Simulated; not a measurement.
**Ionisation of Cl: one atom, several choices of exchange strength α**

Aim: the ionisation energy of Cl ([Ne] 3s2 3p5) to Cl⁺ ([Ne] 3s2 3p4) for each choice of exchange strength α, and which comes nearest the tabulated value.

Program: a radial shooting solver on a logarithmic mesh, Libxc functionals. Level of theory: non-relativistic Kohn-Sham, spin-polarised, spherical densities, point nucleus; open shells are filled with parallel spins first. These are calculated values, not measurements, unless marked.

### Step 1. Starting point

| Item | Value |
| --- | --- |
| element | chlorine (Z = 17) |
| charge | 0 |
| electrons | 17 |
| configuration | [Ne] 3s2 3p5 |
| ion | Cl⁺, [Ne] 3s2 3p4 |
| choices | α = 0.572; α = 0.667; α = 0.758; α = 0.777; α = 0.904; α = 0.964; α = 0.977; α = 1.007 |

Outer shells as boxes (Hund's rule):

Cl
```
[Ne] core
3s [↑↓]
3p [↑↓][↑↓][↑ ]
```

Cl⁺
```
[Ne] core
3s [↑↓]
3p [↑↓][↑ ][↑ ]
```

### Step 2. α = 0.572: Cl

Input:

```text
Z 17
configuration [Ne] 3s2 3p5
relativity non-relativistic
functional xalpha 0.572
spin polarised
nucleus point
```

### Step 3. α = 0.572: Cl⁺

Input:

```text
Z 17
configuration [Ne] 3s2 3p4
relativity non-relativistic
functional xalpha 0.572
spin polarised
nucleus point
```

### Step 4. α = 0.667: Cl

Input:

```text
Z 17
configuration [Ne] 3s2 3p5
relativity non-relativistic
functional xalpha 0.667
spin polarised
nucleus point
```

### Step 5. α = 0.667: Cl⁺

Input:

```text
Z 17
configuration [Ne] 3s2 3p4
relativity non-relativistic
functional xalpha 0.667
spin polarised
nucleus point
```

### Step 6. α = 0.758: Cl

Input:

```text
Z 17
configuration [Ne] 3s2 3p5
relativity non-relativistic
functional xalpha 0.758
spin polarised
nucleus point
```

### Step 7. α = 0.758: Cl⁺

Input:

```text
Z 17
configuration [Ne] 3s2 3p4
relativity non-relativistic
functional xalpha 0.758
spin polarised
nucleus point
```

### Step 8. α = 0.777: Cl

Input:

```text
Z 17
configuration [Ne] 3s2 3p5
relativity non-relativistic
functional xalpha 0.777
spin polarised
nucleus point
```

### Step 9. α = 0.777: Cl⁺

Input:

```text
Z 17
configuration [Ne] 3s2 3p4
relativity non-relativistic
functional xalpha 0.777
spin polarised
nucleus point
```

### Step 10. α = 0.904: Cl

Input:

```text
Z 17
configuration [Ne] 3s2 3p5
relativity non-relativistic
functional xalpha 0.904
spin polarised
nucleus point
```

### Step 11. α = 0.904: Cl⁺

Input:

```text
Z 17
configuration [Ne] 3s2 3p4
relativity non-relativistic
functional xalpha 0.904
spin polarised
nucleus point
```

### Step 12. α = 0.964: Cl

Input:

```text
Z 17
configuration [Ne] 3s2 3p5
relativity non-relativistic
functional xalpha 0.964
spin polarised
nucleus point
```

### Step 13. α = 0.964: Cl⁺

Input:

```text
Z 17
configuration [Ne] 3s2 3p4
relativity non-relativistic
functional xalpha 0.964
spin polarised
nucleus point
```

### Step 14. α = 0.977: Cl

Input:

```text
Z 17
configuration [Ne] 3s2 3p5
relativity non-relativistic
functional xalpha 0.977
spin polarised
nucleus point
```

### Step 15. α = 0.977: Cl⁺

Input:

```text
Z 17
configuration [Ne] 3s2 3p4
relativity non-relativistic
functional xalpha 0.977
spin polarised
nucleus point
```

### Step 16. α = 1.007: Cl

Input:

```text
Z 17
configuration [Ne] 3s2 3p5
relativity non-relativistic
functional xalpha 1.007
spin polarised
nucleus point
```

### Step 17. α = 1.007: Cl⁺

Input:

```text
Z 17
configuration [Ne] 3s2 3p4
relativity non-relativistic
functional xalpha 1.007
spin polarised
nucleus point
```

Q: Predict the outcome of this session. Wanted: for each run, exchange strength α; E(Cl); Δ-SCF; −ε(HOMO); <r> HOMO; error.

**Answer**, as computed:

```tsv
exchange strength α	E(Cl) (hartree)	Δ-SCF (eV)	−ε(HOMO) (eV)	<r> HOMO (bohr)	error (eV)
α = 0.572	-453.76741	10.690	5.980	1.935	-2.28
α = 0.667	-457.35609	11.715	6.920	1.888	-1.25
α = 0.758	-460.81672	12.741	7.872	1.845	-0.23
α = 0.777	-461.54211	12.960	8.077	1.836	-0.01
α = 0.904	-466.41594	14.473	9.502	1.782	+1.51
α = 0.964	-468.73373	15.215	10.207	1.758	+2.25
α = 0.977	-469.23720	15.378	10.363	1.753	+2.41
α = 1.007	-470.40081	15.758	10.726	1.741	+2.79
```

What this shows: The NIST Atomic Spectra Database lists 12.968 eV (measured). Nearest is α = 0.777 (-0.01 eV off), farthest α = 1.007 (+2.79 eV). The ionisation energies span 5.07 eV, the total energies of Cl 453 eV: most of the change in the total cancels in the difference. α = 2/3 is LDA exchange; there is no correlation term. The tabulated value is met near α = 0.78. Open shells are spherical and high-spin; term and fine-structure splittings are not resolved.

**Sources of the measured values.**

From NIST Atomic Spectra Database: ionisation energy of Cl 12.9676 eV.

Cost: 16 timed runs behind this took 0.09 to 0.1 s of wall time each (median 0.09 s), on one thread (processor not recorded).
